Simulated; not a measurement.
# Si3P2: one candidate of a structure search, part 2 of 2

The task: take a trial cell of Si3P2 to zero force and stress.

DFT PBE, scalar-relativistic, plane waves, PAW.

### 4 Relaxation on the finer mesh

The end of the coarse run is made exact in the group found at a tolerance of 0.06 Å and reduced to its primitive cell.

input.yaml

```yaml
crystal:
  lattice:
    - [3.4833888933, 0.0, 0.0]
    - [0.0, 3.4833888933, 0.0]
    - [0.0, 0.0, 6.5793652612]
  atoms:
    - { symbol: Si, position: [0.0, 0.0, 0.0] }
    - { symbol: Si, position: [0.5, 0.0, 0.7020386283] }
    - { symbol: Si, position: [0.0, 0.5, 0.2979613717] }
    - { symbol: P, position: [0.5, 0.0, 0.3262511689] }
    - { symbol: P, position: [0.0, 0.5, 0.6737488311] }
basis:
  ecutwfc: 420
kpoints:
  mp_grid: { grid: [12, 12, 6] }
hamiltonian:
  xc: pbe
scf:
  occupations: { method: gaussian, width: 0.1 }
output:
  forces: true
  stress: true
  eigenvalues: true
  write_density: true
  write_potential: true
  elf: true
  volumetric_format: npy
relax:
  adjacent_minimum: "off"
  f_tol: 0.01
  max_steps: 80
  cell: { stress_tol: 0.05 }
```

The run is started by

```console
dft run input.yaml --threads 1 --pin off --max-ram 2560MiB --backend cpu --events-out ev --progress --plain --runs-dir out
```

Standard output:

```text
Warning: RAYON_NUM_THREADS=1 ignored (pool sized by the plan → 1); use --threads N
Engine: dft, x86_64-unknown-linux-gnu
Pseudopotentials: kind: paw
Pseudopotential: Si, paw, valence charge 4, recommended cutoff 420 eV (normal), Si.paw
Pseudopotential: P, paw, valence charge 5, recommended cutoff 420 eV (normal), P.paw
Functional definition: PBE
  parameter kappa = 0.804
  parameter beta = 0.06672455060314922
  exchange = pbe_x(kappa = kappa, mu = beta*pi^2/3)
  correlation = pbe_c(beta = beta)
Crystal: 5 atoms, lattice volume = 79.834 Å³
Basis set: ecut = 420 eV, 1553 PW (Γ), exchange–correlation on 48×48×90 points (8 copies of the dense FFT grid, shifted against one another)
Bands: 16, of which v1, the nominal top of the filled ones, is band 11 counted from 1 (10 counted from 0)
Symmetry: 8 space group operations
Space group: P-4m2 (ITA 115), of the structure as read, at distance tolerance 4.3e-5 Å
k-points: 112 of 864 (time reversal used)
Non-local potential: Si, projectors of the file, l = 0: 2, l = 1: 2, l = 2: 2
Non-local potential: P, projectors of the file, l = 0: 2, l = 1: 2, l = 2: 2
PAW form: soft (Blöchl's): semilocal exchange-correlation on the pseudo side does not see the compensation charge
PAW one-centre angular grid: Si, 110 points (default); XC on 64 Gauss nodes
PAW one-centre angular grid: P, 110 points (default); XC on 64 Gauss nodes
Initial density: superposition of atomic densities (neutral atoms: chi_scale 0, normalization atom), corrected by the library's trained network
Initial wavefunctions: pseudopotential atomic-orbital guess
Functional: x = pbe(κ = 0.804, μ = 0.2195149727645171), c = pbe(β = 0.06672455060314922)
SCF iter   1: F=—  HF=-3417.286233 eV  |F-HF|=—  |Δ(HF+E_count)|=         —  Δρ=3.00e-3  dr2=6.87e-3  ethr=1.77e-3  ⟨swp⟩=6.8  Hψ=12060  notcnv=0
preconditioner: auto → Kerker (q_TF=auto, 2.201 Å⁻¹)  [metal: Δε(μ)=0.017 eV  Ē_g=8.329 eV  σ=0.100 eV  W_gap=0.09  n_scr=16 (ndim 8)  ℏωp=19.5 eV  f_vac=0.000  D(μ)=1.92/eV (n_scr^D=16)]
SCF iter   2: F=—  HF=-3417.286053 eV  |F-HF|=—  |Δ(HF+E_count)|=   1.80e-4  Δρ=1.67e-3  dr2=2.08e-3  ethr=3.12e-5  ⟨swp⟩=1.9  Hψ=3389  notcnv=0
SCF iter   3: F=—  HF=-3417.285998 eV  |F-HF|=—  |Δ(HF+E_count)|=   5.47e-5  Δρ=1.70e-4  dr2=4.83e-5  ethr=9.43e-6  ⟨swp⟩=2.7  Hψ=2996  notcnv=0
SCF iter   4: F=—  HF=-3417.286033 eV  |F-HF|=—  |Δ(HF+E_count)|=   3.55e-5  Δρ=6.84e-5  dr2=8.99e-6  ethr=2.20e-7  ⟨swp⟩=2.4  Hψ=2601  notcnv=0
SCF iter   5: F=—  HF=-3417.286035 eV  |F-HF|=—  |Δ(HF+E_count)|=   1.86e-6  Δρ=1.70e-5  dr2=4.07e-7  ethr=4.09e-8  ⟨swp⟩=2.3  Hψ=2723  notcnv=0
SCF iter   6: F=-3417.286035 eV  HF=-3417.286035 eV  |F-HF|=1.62e-8  |Δ(HF+E_count)|=   2.51e-7  Δρ=4.58e-6  dr2=2.60e-8  ethr=4.55e-10  ⟨swp⟩=12.0  Hψ=14393  notcnv=0
SCF 1 converged in 6 iterations: F = -3417.286035 eV  dr2 = 2.60e-8
relax step   1: F+E_penalty+E_count = -3417.28603544 eV  Δ(F+E_penalty+E_count) = +0.000e0 eV  max|allowed force component| = 4.056e-2 eV/Å  Δτ_max = 0.0000 Å  P = -0.150 GPa  Ω = 79.834 Å³  (6 SCF iters, dr2 threshold 1.00e-7 eV, accepted)
Crystal: 5 atoms, lattice volume = 79.757 Å³
Basis set: ecut = 420 eV, 1555 PW (Γ), exchange–correlation on 48×48×90 points (8 copies of the dense FFT grid, shifted against one another)
Initial density: handed on by an earlier stage of this run
Initial wavefunctions: those handed on with the density
iter 1 solved again at ethr=3.06e-7 eV; its pass at ethr=3.10e-3 eV (dr2=6.74e-5 eV) is discarded
SCF iter   1: F=—  HF=-3417.286838 eV  |F-HF|=—  |Δ(HF+E_count)|=         —  Δρ=2.39e-4  dr2=7.44e-5  ethr=3.06e-7  ⟨swp⟩=2.4  Hψ=12692  notcnv=0
preconditioner: auto → Kerker (q_TF=auto, 2.201 Å⁻¹)  [metal: Δε(μ)=0.018 eV  Ē_g=8.335 eV  σ=0.100 eV  W_gap=0.10  n_scr=16 (ndim 8)  ℏωp=19.5 eV  f_vac=0.000  D(μ)=1.92/eV (n_scr^D=16)]
SCF iter   2: F=—  HF=-3417.286857 eV  |F-HF|=—  |Δ(HF+E_count)|=   1.88e-5  Δρ=1.36e-4  dr2=2.13e-5  ethr=3.06e-7  ⟨swp⟩=1.0  Hψ=1792  notcnv=0
SCF iter   3: F=—  HF=-3417.286853 eV  |F-HF|=—  |Δ(HF+E_count)|=   3.86e-6  Δρ=1.96e-5  dr2=5.00e-7  ethr=9.69e-8  ⟨swp⟩=2.2  Hψ=2576  notcnv=0
SCF iter   4: F=-3417.286853 eV  HF=-3417.286853 eV  |F-HF|=1.28e-9  |Δ(HF+E_count)|=   8.75e-9  Δρ=5.65e-6  dr2=4.12e-8  ethr=1.65e-9  ⟨swp⟩=10.6  Hψ=13730  notcnv=0
SCF 2 converged in 4 iterations: F = -3417.286853 eV  dr2 = 4.12e-8
relax step   2: F+E_penalty+E_count = -3417.28685297 eV  Δ(F+E_penalty+E_count) = -8.175e-4 eV  max|allowed force component| = 3.670e-2 eV/Å  Δτ_max = 0.0028 Å  P = -0.076 GPa  Ω = 79.757 Å³  energy of the carried Pulay correction = +1.150e-5 eV  (4 SCF iters, dr2 threshold 3.64e-7 eV, accepted)
Crystal: 5 atoms, lattice volume = 79.666 Å³
Basis set: ecut = 420 eV, 1547 PW (Γ), exchange–correlation on 48×48×90 points (8 copies of the dense FFT grid, shifted against one another)
iter 1 solved again at ethr=1.14e-4 eV; its pass at ethr=3.10e-3 eV (dr2=2.51e-2 eV) is discarded
SCF iter   1: F=—  HF=-3417.287742 eV  |F-HF|=—  |Δ(HF+E_count)|=         —  Δρ=3.53e-3  dr2=2.22e-2  ethr=1.14e-4  ⟨swp⟩=1.1  Hψ=13427  notcnv=0
preconditioner: auto → Kerker (q_TF=auto, 2.202 Å⁻¹)  [metal: Δε(μ)=0.004 eV  Ē_g=8.330 eV  σ=0.100 eV  W_gap=0.02  n_scr=16 (ndim 8)  ℏωp=19.5 eV  f_vac=0.000  D(μ)=1.43/eV (n_scr^D=2)]
SCF iter   2: F=—  HF=-3417.284762 eV  |F-HF|=—  |Δ(HF+E_count)|=   2.98e-3  Δρ=2.02e-3  dr2=6.55e-3  ethr=1.01e-4  ⟨swp⟩=1.0  Hψ=1792  notcnv=0
SCF iter   3: F=—  HF=-3417.283523 eV  |F-HF|=—  |Δ(HF+E_count)|=   1.24e-3  Δρ=2.61e-4  dr2=6.42e-5  ethr=2.98e-5  ⟨swp⟩=2.4  Hψ=2409  notcnv=0
SCF iter   4: F=—  HF=-3417.283562 eV  |F-HF|=—  |Δ(HF+E_count)|=   3.85e-5  Δρ=6.64e-5  dr2=5.75e-6  ethr=2.92e-7  ⟨swp⟩=2.6  Hψ=3175  notcnv=0
SCF iter   5: F=—  HF=-3417.283563 eV  |F-HF|=—  |Δ(HF+E_count)|=   6.96e-7  Δρ=1.71e-5  dr2=6.90e-7  ethr=2.61e-8  ⟨swp⟩=2.1  Hψ=2917  notcnv=0
SCF iter   6: F=-3417.283563 eV  HF=-3417.283563 eV  |F-HF|=1.56e-8  |Δ(HF+E_count)|=   1.71e-7  Δρ=4.76e-6  dr2=3.30e-8  ethr=1.59e-9  ⟨swp⟩=10.9  Hψ=14271  notcnv=0
SCF 3 converged in 6 iterations: F = -3417.283563 eV  dr2 = 3.30e-8
relax step   3: F+E_penalty+E_count = -3417.28356284 eV  Δ(F+E_penalty+E_count) = +3.290e-3 eV  max|allowed force component| = 9.126e-2 eV/Å  Δτ_max = 0.0466 Å  P = -0.113 GPa  Ω = 79.666 Å³  energy of the carried Pulay correction = +2.490e-5 eV  (6 SCF iters, dr2 threshold 3.49e-7 eV, rejected (line search))
Crystal: 5 atoms, lattice volume = 79.699 Å³
Basis set: ecut = 420 eV, 1563 PW (Γ), exchange–correlation on 48×48×90 points (8 copies of the dense FFT grid, shifted against one another)
iter 1 solved again at ethr=3.74e-5 eV; its pass at ethr=3.10e-3 eV (dr2=8.23e-3 eV) is discarded
SCF iter   1: F=—  HF=-3417.291448 eV  |F-HF|=—  |Δ(HF+E_count)|=         —  Δρ=2.22e-3  dr2=9.00e-3  ethr=3.74e-5  ⟨swp⟩=1.4  Hψ=13345  notcnv=0
preconditioner: auto → Kerker (q_TF=auto, 2.202 Å⁻¹)  [metal: Δε(μ)=0.056 eV  Ē_g=8.336 eV  σ=0.100 eV  W_gap=0.30  n_scr=16 (ndim 8)  ℏωp=19.5 eV  f_vac=0.000  D(μ)=1.68/eV (n_scr^D=8)]
SCF iter   2: F=—  HF=-3417.290222 eV  |F-HF|=—  |Δ(HF+E_count)|=   1.23e-3  Δρ=1.27e-3  dr2=2.62e-3  ethr=3.74e-5  ⟨swp⟩=1.0  Hψ=1792  notcnv=0
SCF iter   3: F=—  HF=-3417.289713 eV  |F-HF|=—  |Δ(HF+E_count)|=   5.09e-4  Δρ=1.46e-4  dr2=1.68e-5  ethr=1.19e-5  ⟨swp⟩=2.4  Hψ=2464  notcnv=0
SCF iter   4: F=—  HF=-3417.289730 eV  |F-HF|=—  |Δ(HF+E_count)|=   1.70e-5  Δρ=3.63e-5  dr2=1.50e-6  ethr=7.63e-8  ⟨swp⟩=2.6  Hψ=3117  notcnv=0
SCF iter   5: F=—  HF=-3417.289731 eV  |F-HF|=—  |Δ(HF+E_count)|=   5.55e-7  Δρ=8.80e-6  dr2=1.92e-7  ethr=6.80e-9  ⟨swp⟩=2.1  Hψ=2857  notcnv=0
SCF iter   6: F=—  HF=-3417.289731 eV  |F-HF|=—  |Δ(HF+E_count)|=   2.72e-8  Δρ=2.82e-6  dr2=1.38e-8  ethr=8.72e-10  ⟨swp⟩=2.7  Hψ=2760  notcnv=0
SCF iter   7: F=—  HF=-3417.289731 eV  |F-HF|=—  |Δ(HF+E_count)|=   8.17e-9  Δρ=7.22e-7  dr2=6.34e-10  ethr=6.26e-11  ⟨swp⟩=2.2  Hψ=2706  notcnv=0
SCF iter   8: F=-3417.289731 eV  HF=-3417.289731 eV  |F-HF|=2.77e-11  |Δ(HF+E_count)|=  6.75e-10  Δρ=1.88e-7  dr2=3.73e-11  ethr=1.00e-12  ⟨swp⟩=7.8  Hψ=10621  notcnv=0
SCF 4 converged in 8 iterations: F = -3417.289731 eV  dr2 = 3.73e-11
relax step   4: F+E_penalty+E_count = -3417.28973065 eV  Δ(F+E_penalty+E_count) = -2.878e-3 eV  max|allowed force component| = 2.938e-2 eV/Å  Δτ_max = 0.0179 Å  P = -0.074 GPa  Ω = 79.699 Å³  energy of the carried Pulay correction = +2.008e-5 eV  (8 SCF iters, accepted)
Crystal: 5 atoms, lattice volume = 79.597 Å³
iter 1 solved again at ethr=6.50e-7 eV; its pass at ethr=3.10e-3 eV (dr2=1.43e-4 eV) is discarded
SCF iter   1: F=—  HF=-3417.290041 eV  |F-HF|=—  |Δ(HF+E_count)|=         —  Δρ=3.55e-4  dr2=1.73e-4  ethr=6.50e-7  ⟨swp⟩=2.4  Hψ=12615  notcnv=0
preconditioner: auto → Kerker (q_TF=auto, 2.202 Å⁻¹)  [metal: Δε(μ)=0.013 eV  Ē_g=8.340 eV  σ=0.100 eV  W_gap=0.07  n_scr=16 (ndim 8)  ℏωp=19.5 eV  f_vac=0.000  D(μ)=1.60/eV (n_scr^D=8)]
SCF iter   2: F=—  HF=-3417.290017 eV  |F-HF|=—  |Δ(HF+E_count)|=   2.41e-5  Δρ=2.06e-4  dr2=5.28e-5  ethr=6.50e-7  ⟨swp⟩=1.0  Hψ=1792  notcnv=0
SCF iter   3: F=—  HF=-3417.290023 eV  |F-HF|=—  |Δ(HF+E_count)|=   5.96e-6  Δρ=2.21e-5  dr2=5.19e-7  ethr=2.40e-7  ⟨swp⟩=2.6  Hψ=2671  notcnv=0
SCF iter   4: F=-3417.290023 eV  HF=-3417.290023 eV  |F-HF|=9.35e-10  |Δ(HF+E_count)|=   3.28e-8  Δρ=5.64e-6  dr2=2.44e-8  ethr=3.12e-10  ⟨swp⟩=10.9  Hψ=14375  notcnv=0
SCF 5 converged in 4 iterations: F = -3417.290023 eV  dr2 = 2.44e-8
relax step   5: F+E_penalty+E_count = -3417.29002257 eV  Δ(F+E_penalty+E_count) = -2.919e-4 eV  max|allowed force component| = 4.621e-3 eV/Å  Δτ_max = 0.0034 Å  P = +0.024 GPa  Ω = 79.597 Å³  energy of the carried Pulay correction = +3.530e-5 eV  (4 SCF iters, dr2 threshold 6.87e-8 eV, accepted)
Initial wavefunctions: pseudopotential atomic-orbital guess (no wavefunctions were taken with the density)
iter 1 solved again at ethr=9.05e-8 eV; its pass at ethr=3.10e-3 eV (dr2=1.99e-5 eV) is discarded
SCF iter   1: F=—  HF=-3417.290008 eV  |F-HF|=—  |Δ(HF+E_count)|=         —  Δρ=1.31e-5  dr2=3.66e-8  ethr=9.05e-8  ⟨swp⟩=3.5  Hψ=17492  notcnv=0
SCF iter   2: F=—  HF=-3417.290027 eV  |F-HF|=—  |Δ(HF+E_count)|=   1.88e-5  Δρ=6.90e-6  dr2=1.37e-8  ethr=1.66e-10  ⟨swp⟩=2.5  Hψ=3332  notcnv=0
SCF iter   3: F=—  HF=-3417.290027 eV  |F-HF|=—  |Δ(HF+E_count)|=   4.11e-8  Δρ=1.31e-6  dr2=1.90e-9  ethr=6.23e-11  ⟨swp⟩=2.6  Hψ=3077  notcnv=0
SCF iter   4: F=—  HF=-3417.290027 eV  |F-HF|=—  |Δ(HF+E_count)|=  2.27e-10  Δρ=5.39e-7  dr2=1.92e-10  ethr=8.63e-12  ⟨swp⟩=2.0  Hψ=2955  notcnv=0
SCF iter   5: F=-3417.290027 eV  HF=-3417.290027 eV  |F-HF|=1.36e-12  |Δ(HF+E_count)|=  1.48e-10  Δρ=8.53e-8  dr2=8.85e-12  ethr=1.00e-12  ⟨swp⟩=7.2  Hψ=10099  notcnv=0
SCF 6 converged in 5 iterations: F = -3417.290027 eV  dr2 = 8.85e-12
relax step   6: F+E_penalty+E_count = -3417.29002672 eV  Δ(F+E_penalty+E_count) = -4.153e-6 eV  max|allowed force component| = 4.613e-3 eV/Å  Δτ_max = 0.0000 Å  P = +0.024 GPa  Ω = 79.597 Å³  stress off target by 3.42e-2 GPa  SCF on the basis re-selected at this cell (its energy is not comparable with the rows above)  (5 SCF iters)
basis re-selected at this cell: Δ(F+E_penalty+E_count) = -4.153e-6 eV, ΔP = +0.000 GPa vs the last step (what re-selecting the basis moved, of the pressure what is left beyond the Pulay correction that the steps carried, after the strain that the cell walked since its last selection, with what the two solves' SCF thresholds leave and, on support functions, any second-order correction that the steps lacked; it is no measure of the basis error at this ecutwfc). This SCF's stress stands 3.42e-2 GPa from its target on what of the cell is left free (relax.cell.stress_tol is 5.00e-2 GPa) and its largest allowed force component is 4.61e-3 eV/Å (relax.f_tol is 1.00e-2 eV/Å): within both
SCF converged after 5 iterations
Free energy (F): -3417.290027 eV
Harris-Foulkes:  -3417.290027 eV  (|F-HF|=1.36e-12)
Internal energy: -3417.282006 eV  (E = F + TS)
E sigma→0 (E₀):  -3417.286017 eV
Entropy (-TS):   -0.008020 eV (-1.604 meV/atom)
Fermi energy:    9.523736 eV
--- Per-component energies (eV) ---
  E_band       = 75.240342
  E_kinetic    = 264.333765
  E_local      = -127.399880  (includes V_loc(G=0)·N_el)
  E_nonlocal   = 143.076456
  E_hartree    = 40.601628
  E_xc         = -291.006744
  E_vxc        = -265.167749  (∫ρ·V_xc dr)
  E_paw        = -2675.138772  (= ΣΔE_a)
  E_vpaw       = -20.805560  (= ΣTr[D̂ρ^β])
  E_aug_tail   = 0.000026  (compensation charges beyond the density's cutoff)
  E_ewald      = -771.748486
  E_smearing   = -0.008020  (= −TS)
  E_closure    = -0.000000  (closes the sum)
  Σ components = -3417.290027   (vs F -3417.290027, Δ=0.00e0)
--- Forces (eV/Å), atoms counted from 1 ---
  atom   1  Si    -0.00000000    -0.00000000     0.00000000
  atom   2  Si     0.00000000     0.00000000    -0.00461270
  atom   3  Si     0.00000000     0.00000000     0.00461270
  atom   4  P      0.00000000     0.00000000    -0.00136209
  atom   5  P     -0.00000000    -0.00000000     0.00136209
  max |Σ_I F_I| component: 1.30e-16 eV/Å
--- Stress (GPa, compression-positive) ---
        0.019396       0.000000       0.000000
        0.000000       0.019396       0.000000
        0.000000       0.000000       0.034151
  P = ⅓ Tr σ = 0.0243 GPa (0.243 kbar)
--- Band table (eV; the first three rows and the last of 112) ---
  k-point 0: bands = ["-5.5392", "-3.3947", "-0.2275", "4.7954", "5.4480", "5.4480", "7.0997", "7.0997", "7.1016", "7.7526", "9.1143", "9.8603", "10.5265", "11.1248", "11.1248", "12.0988"]
  k-point 1: bands = ["-5.4834", "-3.5931", "0.1445", "4.5819", "5.4932", "5.4932", "6.2124", "6.9812", "6.9812", "7.9228", "9.5805", "10.2994", "10.8828", "11.3670", "11.3670", "11.9493"]
  k-point 2: bands = ["-5.3451", "-3.9631", "1.0446", "3.6623", "5.6028", "5.6028", "5.7150", "6.7396", "6.7396", "7.6041", "10.2560", "10.8017", "11.4866", "11.9293", "11.9293", "12.4984"]
  k-point 111: bands = ["-1.0053", "-1.0053", "1.0515", "1.4847", "2.0172", "2.0172", "2.2629", "3.7184", "6.9898", "7.0966", "7.0966", "8.3701", "8.3701", "8.9475", "12.3242", "12.5566"]
--- Relaxed structure (5 steps of the walk, 4 accepted, 1 SCFs on fresh bases) ---
  F+E_penalty+E_count = -3417.29002672 eV   max|allowed force component| = 4.613e-3 eV/Å   (the final SCF, on the basis selected at the relaxed cell)
  cell:  # Å, volume = 79.5965 Å³
    - [3.45576870100122, -8.569243759896175e-34, -3.559298736964624e-18]
    - [-8.569243759896175e-34, 3.45576870100122, 9.036657055890512e-33]
    - [-6.722742473359911e-18, 1.7068283023253993e-32, 6.665071947181517]
  atoms:
    - { symbol: Si, position: [1.4347488491157836e-33, -8.735657732573941e-34, 2.241120375662728e-19] }
    - { symbol: Si, position: [0.5, 1.061548281426706e-33, 0.7055286366544026] }
    - { symbol: Si, position: [1.829610903314455e-19, 0.5, 0.29447136334559754] }
    - { symbol: P, position: [0.5, 1.1057794598195133e-35, 0.3282933230561228] }
    - { symbol: P, position: [1.0705841163898245e-19, 0.5, 0.6717066769438773] }
```

Wall time 34 s (1 thread of AMD EPYC 9R45 (Zen 5), shared host); peak memory 0.48 GiB.

Relaxation path:

```
step  energy from step 1 (eV/cell)  largest force component (eV/Å)  pressure (GPa)  volume (Å³)
   1                        0.0000                          0.0406           -0.15        79.83
   2                       -0.0008                          0.0367           -0.08        79.76
   3                        0.0025                          0.0913           -0.11        79.67
   4                       -0.0037                          0.0294           -0.07        79.70
   5                       -0.0040                          0.0046            0.02        79.60
   6                       -0.0040                          0.0046            0.02        79.60
```

Step 1 is the start. Step 6 repeats the geometry before it on a plane-wave basis chosen anew for that cell, so its energy need not be comparable with the rows above. Step 3 was tried and not accepted.

|  | before | after | change |
| --- | --- | --- | --- |
| a (Å) | 3.483 | 3.456 | -0.8 % |
| b (Å) | 3.483 | 3.456 | -0.8 % |
| c (Å) | 6.579 | 6.665 | +1.3 % |
| volume (Å³/atom) | 15.97 | 15.92 | -0.3 % |
| shortest distance (Å) | 2.470 | 2.454 | -0.7 % |
| space group (0.01 Å) | P-4m2 | P-4m2 | same |

Forces and stress were held to the start's 8 operations: a distortion of lower symmetry was not tested.

Density in a lattice plane of the grid's cell (edges 3.46 and 6.67 Å, at 0.000 of the third edge), which holds Si and P.

Values in e/Å³, 12 rows by 6 columns:
```
0.30 0.42 0.28 0.21 0.28 0.42
0.27 0.30 0.38 0.38 0.38 0.30
0.16 0.26 0.37 0.15 0.37 0.26
0.14 0.24 0.33 0.12 0.33 0.24
0.10 0.15 0.32 0.43 0.32 0.15
0.06 0.11 0.30 0.47 0.30 0.11
0.10 0.20 0.59 0.69 0.59 0.20
0.14 0.32 0.65 0.05 0.65 0.32
0.16 0.28 0.64 0.51 0.64 0.28
0.27 0.26 0.30 0.34 0.30 0.26
0.30 0.36 0.20 0.13 0.20 0.36
0.04 0.33 0.23 0.13 0.23 0.33
```
Columns run along the first of these edges and rows up along the second, over one cell in 6 and 12 even steps from the bottom left corner. Atoms in the plane (fractional): Si at (0.00, 0.00), Si at (0.50, 0.71), P at (0.50, 0.33).

ELF in the same plane.

Values, 12 rows by 6 columns:
```
0.45 0.79 0.72 0.57 0.72 0.79
0.37 0.55 0.77 0.75 0.77 0.55
0.12 0.38 0.51 0.41 0.51 0.38
0.12 0.38 0.42 0.42 0.42 0.38
0.08 0.22 0.60 0.76 0.60 0.22
0.04 0.12 0.60 0.83 0.60 0.12
0.08 0.38 0.76 0.66 0.76 0.38
0.12 0.54 0.52 0.00 0.52 0.54
0.12 0.40 0.75 0.34 0.75 0.40
0.37 0.39 0.54 0.64 0.54 0.39
0.45 0.66 0.45 0.23 0.45 0.66
0.79 0.59 0.66 0.26 0.66 0.59
```
Columns run along the first of these edges and rows up along the second, over one cell in 6 and 12 even steps from the bottom left corner. Atoms in the plane (fractional): Si at (0.00, 0.00), Si at (0.50, 0.71), P at (0.50, 0.33).

Both are smooth fields of the valence electrons: close to the nuclei they are not physical.

Maxima of ELF outside the ion cores: 0.88 in the shell around P, 0.8 Å from P; 0.86 on the P–Si line, 0.8 Å from P; 0.83 on the Si–Si line, 0.9 Å from Si.

### 5 Changing settings: lower_state_search light, scf.algorithm density_mixing

input.yaml

```yaml
crystal:
  lattice:
    - [3.455768701, 0.0, 0.0]
    - [0.0, 3.455768701, 0.0]
    - [0.0, 0.0, 6.6650719472]
  atoms:
    - { symbol: Si, position: [0.0, 0.0, 0.0] }
    - { symbol: Si, position: [0.5, 0.0, 0.7055286367] }
    - { symbol: Si, position: [0.0, 0.5, 0.2944713633] }
    - { symbol: P, position: [0.5, 0.0, 0.3282933231] }
    - { symbol: P, position: [0.0, 0.5, 0.6717066769] }
basis:
  ecutwfc: 420
kpoints:
  mp_grid: { grid: [12, 12, 6] }
hamiltonian:
  xc: pbe
scf:
  occupations: { method: gaussian, width: 0.1 }
  lower_state_search: light
  algorithm: density_mixing
output:
  forces: true
  eigenvalues: true
  stress: true
```

The run is started by

```console
dft run input.yaml --threads 1 --pin off --max-ram 2560MiB --backend cpu --events-out ev --progress --plain --runs-dir out
```

Standard output (excerpt; [...] marks lines left out):

```text
Warning: RAYON_NUM_THREADS=1 ignored (pool sized by the plan → 1); use --threads N
[...]
Pseudopotentials: kind: paw
Pseudopotential: Si, paw, valence charge 4, recommended cutoff 420 eV (normal), Si.paw
Pseudopotential: P, paw, valence charge 5, recommended cutoff 420 eV (normal), P.paw
Functional definition: PBE
[...]
Crystal: 5 atoms, lattice volume = 79.597 Å³
Basis set: ecut = 420 eV, 1563 PW (Γ), exchange–correlation on 48×48×90 points (8 copies of the dense FFT grid, shifted against one another)
Bands: 16, of which v1, the nominal top of the filled ones, is band 11 counted from 1 (10 counted from 0)
Symmetry: 8 space group operations
Space group: P-4m2 (ITA 115), of the structure as read, at distance tolerance 4.3e-5 Å
k-points: 112 of 864 (time reversal used)
[...]
SCF converged after 6 iterations
Free energy (F): -3417.290027 eV
[...]
E sigma→0 (E₀):  -3417.286017 eV
Entropy (-TS):   -0.008020 eV (-1.604 meV/atom)
Fermi energy:    9.523772 eV
[...]
--- Forces (eV/Å), atoms counted from 1 ---
  atom   1  Si    -0.00000000     0.00000000     0.00000000
  atom   2  Si     0.00000000     0.00000000    -0.00458175
  atom   3  Si     0.00000000     0.00000000     0.00458175
  atom   4  P      0.00000000     0.00000000    -0.00138663
  atom   5  P     -0.00000000     0.00000000     0.00138663
[...]
--- Stress (GPa, compression-positive) ---
        0.019336       0.000000       0.000000
        0.000000       0.019336       0.000000
        0.000000       0.000000       0.034102
  P = ⅓ Tr σ = 0.0243 GPa (0.243 kbar)
--- Band table (eV; the first three rows and the last of 112) ---
  k-point 0: bands = ["-5.5392", "-3.3947", "-0.2275", "4.7954", "5.4481", "5.4481", "7.0997", "7.0997", "7.1016", "7.7526", "9.1143", "9.8604", "10.5265", "11.1249", "11.1249", "12.0989"]
[...]
```

It took 4.5 s on 1 thread of AMD EPYC 9R45 (Zen 5), shared host; peak memory 0.44 GiB.

| run | ending | energy change | pressure (GPa) | gap (eV) | force (eV/Å) | cycles | time |
| --- | --- | --- | --- | --- | --- | --- | --- |
| step 4 | converged | 0 | 0.0 | 0.00 | 0.00 | - | 34 s |
| variant | converged | 0.0 meV/atom | 0.0 | 0.00 | 0.00 | 6 | 4.5 s |

The changed input (search for lower states and solver) leaves the energy the same to the digits printed.

### 6 Outcome

This closing draws on all 2 parts. Changes of volume or cell count from the first structure of part 1.

| quantity | value |
| --- | --- |
| symmetry at the end (tolerance 0.05 Å) | space group P-4m2 (No. 115) |
| conventional cell | a = 3.456 Å, b = 3.456 Å, c = 6.665 Å, α = 90.00°, β = 90.00°, γ = 90.00° |
| volume | 15.92 Å³/atom |
| energy over the elements, black P | +0.30 eV/atom |
| gap on the mesh | none (metal) |

**Reading.** The space group P-4m2 (No. 115) is kept, and the volume per atom grows by 8.0 % from the first guess. The formation energy is positive, so the separate elements lie lower. No finished test with a distortion of lower symmetry is shown, so the end may be a saddle point.
